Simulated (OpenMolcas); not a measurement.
# Rh⁴⁺ among point charges: CASSCF and CASPT2 levels and susceptibility, part 2 of 2

How does a field of 4 point charges split the states of Rh⁴⁺, and what χT follows?

OpenMolcas 26.06; ANO-RCC-VTZP, DKH2, active space 5 electrons in 5 orbitals (4d), orbitals: per spin and parity. Surroundings: 4 point charges of -2 e arranged as a tetrahedron (Td), 2.05 Å from the ion. Earlier steps stand in the parts before.

### 7 CASPT2: IPEA 0.25, imaginary shift 0.1 (closed shells correlated: 4s 4p)

The input, a.inp:

```
>>> COPY JOB001 $Project.JobIph
&CASPT2
Multistate=1 1
Frozen=14
IPEA=0.25
Imaginary=0.1
MaxIter=60
WThr=0.0 0.3 0.05
PrWF=0.5
NoMix
>>> COPY JOB002 $Project.JobIph
&CASPT2
Multistate=24 1 2 3 4 5 6 7 8 9 10 11 12 13 14 15 16 17 18 19 20 21 22
23 24
NoMult
Frozen=14
IPEA=0.25
Imaginary=0.1
MaxIter=60
WThr=0.0 0.3 0.05
PrWF=0.5
NoMix
>>> COPY JOB003 $Project.JobIph
&CASPT2
Multistate=75 1 2 3 4 5 6 7 8 9 10 11 12 13 14 15 16 17 18 19 20 21 22
23 24 25 26 27 28 29 30 31 32 33 34 35 36 37 38 39 40 41 42 43 44 45 46
47 48 49 50 51 52 53 54 55 56 57 58 59 60 61 62 63 64 65 66 67 68 69 70
71 72 73 74 75
NoMult
Frozen=14
IPEA=0.25
Imaginary=0.1
MaxIter=60
WThr=0.0 0.3 0.05
PrWF=0.5
NoMix
```

Standard output:

```text
Orbital specifications:
      -----------------------

      Symmetry species                           1
                                                 a
      Frozen orbitals                           14
      Inactive orbitals                          4
      Active orbitals                            5
      Secondary orbitals                        45
      Deleted orbitals                           0
      Number of basis functions                 68
Type of calculation                        SS-CASPT2
      Fock operator                              state-specific
      IPEA shift                                 0.25
      Real shift                                 0.00
      Imaginary shift                            0.10
      The input orbitals will be transformed to quasi-canonical
Reference energy:       -4785.2523954141
      E2 (Non-variational):      -0.3641642073
      Shift correction:          -0.0000982475
      E2 (Variational):          -0.3642624547
      Total energy:           -4785.6166578689
      Residual norm:              0.0000002145
      Reference weight:           0.94728
      Contributions to the CASPT2 correlation energy
      Active & Virtual Only:         -0.0656071277
      One Inactive Excited:          -0.1903764512
      Two Inactive Excited:          -0.1081806284
::    CASPT2 Root  1     Total energy:  -4785.61665787
Orbital specifications:
      -----------------------

      Symmetry species                           1
                                                 a
      Frozen orbitals                           14
      Inactive orbitals                          4
      Active orbitals                            5
      Secondary orbitals                        45
      Deleted orbitals                           0
      Number of basis functions                 68
Type of calculation                        SS-CASPT2
      Fock operator                              state-specific
      IPEA shift                                 0.25
      Real shift                                 0.00
      Imaginary shift                            0.10
      The input orbitals will be transformed to quasi-canonical
Reference energy:       -4785.1168866421
      E2 (Non-variational):      -0.3793060828
      Shift correction:          -0.0001099914
      E2 (Variational):          -0.3794160742
      Total energy:           -4785.4963027163
      Residual norm:              0.0000000753
      Reference weight:           0.94414
      Contributions to the CASPT2 correlation energy
      Active & Virtual Only:         -0.0741991440
      One Inactive Excited:          -0.1962477729
      Two Inactive Excited:          -0.1088591659
Reference energy:       -4785.1168866421
      E2 (Non-variational):      -0.3793791447
      Shift correction:          -0.0001101631
      E2 (Variational):          -0.3794893077
      Total energy:           -4785.4963759498
      Residual norm:              0.0000000754
      Reference weight:           0.94411
      Contributions to the CASPT2 correlation energy
      Active & Virtual Only:         -0.0742362769
      One Inactive Excited:          -0.1962774511
      Two Inactive Excited:          -0.1088654166
::    CASPT2 Root  1     Total energy:  -4785.49630272
::    CASPT2 Root  2     Total energy:  -4785.49637595
::    CASPT2 Root  3     Total energy:  -4785.49581775
::    CASPT2 Root  4     Total energy:  -4785.49449489
::    CASPT2 Root  5     Total energy:  -4785.49432749
::    CASPT2 Root  6     Total energy:  -4785.49452183
::    CASPT2 Root  7     Total energy:  -4785.49384334
::    CASPT2 Root  8     Total energy:  -4785.49420061
::    CASPT2 Root  9     Total energy:  -4785.49424346
::    CASPT2 Root 10     Total energy:  -4785.46939447
::    CASPT2 Root 11     Total energy:  -4785.46951541
::    CASPT2 Root 12     Total energy:  -4785.46942464
::    CASPT2 Root 13     Total energy:  -4785.47216583
::    CASPT2 Root 14     Total energy:  -4785.47221213
::    CASPT2 Root 15     Total energy:  -4785.47199800
::    CASPT2 Root 16     Total energy:  -4785.47176436
::    CASPT2 Root 17     Total energy:  -4785.47177084
::    CASPT2 Root 18     Total energy:  -4785.41745911
::    CASPT2 Root 19     Total energy:  -4785.41594795
::    CASPT2 Root 20     Total energy:  -4785.41595327
::    CASPT2 Root 21     Total energy:  -4785.41595135
::    CASPT2 Root 22     Total energy:  -4785.41432975
::    CASPT2 Root 23     Total energy:  -4785.41446552
::    CASPT2 Root 24     Total energy:  -4785.41451201
Orbital specifications:
      -----------------------

      Symmetry species                           1
                                                 a
      Frozen orbitals                           14
      Inactive orbitals                          4
      Active orbitals                            5
      Secondary orbitals                        45
      Deleted orbitals                           0
      Number of basis functions                 68
Type of calculation                        SS-CASPT2
      Fock operator                              state-specific
      IPEA shift                                 0.25
      Real shift                                 0.00
      Imaginary shift                            0.10
      The input orbitals will be transformed to quasi-canonical
Reference energy:       -4785.0574342566
      E2 (Non-variational):      -0.3814459705
      Shift correction:          -0.0001086687
      E2 (Variational):          -0.3815546391
      Total energy:           -4785.4389888957
      Residual norm:              0.0000000380
      Reference weight:           0.94398
      Contributions to the CASPT2 correlation energy
      Active & Virtual Only:         -0.0714965259
      One Inactive Excited:          -0.2062903777
      Two Inactive Excited:          -0.1036590668
Reference energy:       -4785.0574342566
      E2 (Non-variational):      -0.3814117425
      Shift correction:          -0.0001086277
      E2 (Variational):          -0.3815203703
      Total energy:           -4785.4389546269
      Residual norm:              0.0000000380
      Reference weight:           0.94399
      Contributions to the CASPT2 correlation energy
      Active & Virtual Only:         -0.0714820539
      One Inactive Excited:          -0.2062756127
      Two Inactive Excited:          -0.1036540759
::    CASPT2 Root  1     Total energy:  -4785.43898890
::    CASPT2 Root  2     Total energy:  -4785.43895463
::    CASPT2 Root  3     Total energy:  -4785.43881246
::    CASPT2 Root  4     Total energy:  -4785.43770338
::    CASPT2 Root  5     Total energy:  -4785.43799418
::    CASPT2 Root  6     Total energy:  -4785.43828540
::    CASPT2 Root  7     Total energy:  -4785.43827375
::    CASPT2 Root  8     Total energy:  -4785.43733632
::    CASPT2 Root  9     Total energy:  -4785.43699995
::    CASPT2 Root 10     Total energy:  -4785.43739144
::    CASPT2 Root 11     Total energy:  -4785.43623526
::    CASPT2 Root 12     Total energy:  -4785.43645556
::    CASPT2 Root 13     Total energy:  -4785.43640727
::    CASPT2 Root 14     Total energy:  -4785.42264577
::    CASPT2 Root 15     Total energy:  -4785.42291634
::    CASPT2 Root 16     Total energy:  -4785.42281317
::    CASPT2 Root 17     Total energy:  -4785.41931348
::    CASPT2 Root 18     Total energy:  -4785.41926185
::    CASPT2 Root 19     Total energy:  -4785.41260796
::    CASPT2 Root 20     Total energy:  -4785.41248158
::    CASPT2 Root 21     Total energy:  -4785.41266196
::    CASPT2 Root 22     Total energy:  -4785.41002065
::    CASPT2 Root 23     Total energy:  -4785.40859781
::    CASPT2 Root 24     Total energy:  -4785.40848996
::    CASPT2 Root 25     Total energy:  -4785.40860983
::    CASPT2 Root 26     Total energy:  -4785.39810016
::    CASPT2 Root 27     Total energy:  -4785.39806954
::    CASPT2 Root 28     Total energy:  -4785.39809929
::    CASPT2 Root 29     Total energy:  -4785.39827297
::    CASPT2 Root 30     Total energy:  -4785.39824418
```

Time for this run: 21 s (1 thread of Intel Xeon 6975P-C (Granite Rapids), shared host).

SS-CASPT2: lowest energy less the reference's lowest, -0.3643 hartree; reference weights 0.934 to 0.947.

States without spin-orbit coupling:

```
state  degeneracy  E (cm-1)  free-ion L (%)
  6A1           1         0         S (100)
  4T1           3     26445          G (90)
  4T2           3     26822          G (99)
   4E           2     26872         G (100)
  4A1           1     26955         G (100)
  4T2           3     31721          D (98)
   4E           2     31800         D (100)
  4T1           3     32310          P (90)
  2T2           3     39009          I (90)
  2T1           3     39170          I (95)
  2A2           1     39276          I (94)
  2T2           3     39377          I (97)
  2A1           1     39560         I (100)
   2E           2     39574          I (99)
  2T2           3     42549          D (64)
   2E           2     43318          D (92)
  4A2           1     43719         F (100)
  4T1           3     44050         F (100)
  4T2           3     44383          F (98)
  2T1           3     44789          F (91)
  2A2           1     45352          F (94)
  2T2           3     45671          F (54)
  2A1           1     47689         G (100)
   2E           2     47933          H (55)
```

With spin-orbit coupling:

```tsv
E (cm-1)	Degeneracy	Label	2S+1	g
0	6		6	
25990	4	Γ8	4	
26340	2	Γ7	4	2.27 2.27 2.27
26340	2	Γ6	4	1.25 1.25 1.25
26380	4	Γ8	4	
26600	2	Γ7	4	1.47 1.47 1.47
26730	2	Γ6	4	0.55 0.55 0.55
26740	4	Γ8	4	
26790	4	Γ8	4	
26900	2	Γ7	4	1.04 1.04 1.04
26940	2	Γ6	4	3.39 3.39 3.39
26960	4	Γ8	4	
27070	4	Γ8	4	
29630	2	Γ7	4	2.27 2.27 2.27
29800	4	Γ8	4	
30210	4	Γ8	4	
31170	2	Γ6	4	1.15 1.15 1.15
31300	2	Γ7	4	4.15 4.15 4.15
31710	4	Γ8	4	
31930	2	Γ6	4	3.24 3.24 3.24
33380	2	Γ6	4	1.47 1.47 1.47
33970	4	Γ8	4	
34000	2	Γ7	4	2.48 2.48 2.48
34160	4	Γ8	4
```

Powder χT (cm³ K/mol): 4.37 at 2 K, 4.37 at 5 K, 4.37 at 10 K, 4.37 at 20 K, 4.37 at 50 K, 4.37 at 100 K, 4.37 at 150 K, 4.37 at 200 K, 4.37 at 250 K, 4.37 at 300 K.

A ligand-field fit to the states below 45000 cm-1 gives 10Dq = -1881 cm-1, B = 778 cm-1 and C = 3782 cm-1 (C/B = 4.86), with a deviation of 493 cm-1.

### 8 The methods side by side

A. CASSCF
B. SS-CASPT2, IPEA 0.25, imaginary shift 0.1 (closed shells correlated: 4s 4p)

```
method  ground state  first gap with spin-orbit (cm-1)  χT at 300 K
     A           6A1                           29418.9         4.37
     B           6A1                           25985.6         4.37
```

### 9 What came out

This closing draws on all 2 parts.

```
                 quantity                                                                        value
                   method  SS-CASPT2, IPEA 0.25, imaginary shift 0.1 (closed shells correlated: 4s 4p)
   spin-free ground state                                              6A1, 1-fold in its orbital part
             lowest level                                                                       6-fold
               next level                                                                 25985.6 cm⁻¹
              χT at 300 K                                                               4.37 cm³ K/mol
effective moment at 300 K                                                                      5.91 μB
```

Cost by method:

```
                                              method  time of its own steps  time with the reference
                                           A. CASSCF                   22 s                     22 s
B. SS-CASPT2, IPEA 0.25, imaginary shift 0.1, +4s 4p                   21 s                     44 s
```

Times are of one thread on a shared host.

What this shows: The spin-free ground state (6A1) comes to 100 % from free-ion S terms and keeps the highest spin of the shell. χT at 300 K is 4.37, against 4.39 cm³ K/mol for the spin alone, as a half-filled shell (L = 0) has no orbital moment. An active space of the d shell alone favours high spin; real ions in strong fields can be low spin. A ligand-field fit to the states below 45000 cm-1 gives 10Dq = -1881 cm-1, B = 778 cm-1 and C = 3782 cm-1 (C/B = 4.86), with a deviation of 493 cm-1. CASPT2 does not keep the components of a term degenerate, and the means are used. The field of point charges can differ much from that of real complexes. Point charges carry no covalency, so the field is a model and not that of real ligands.
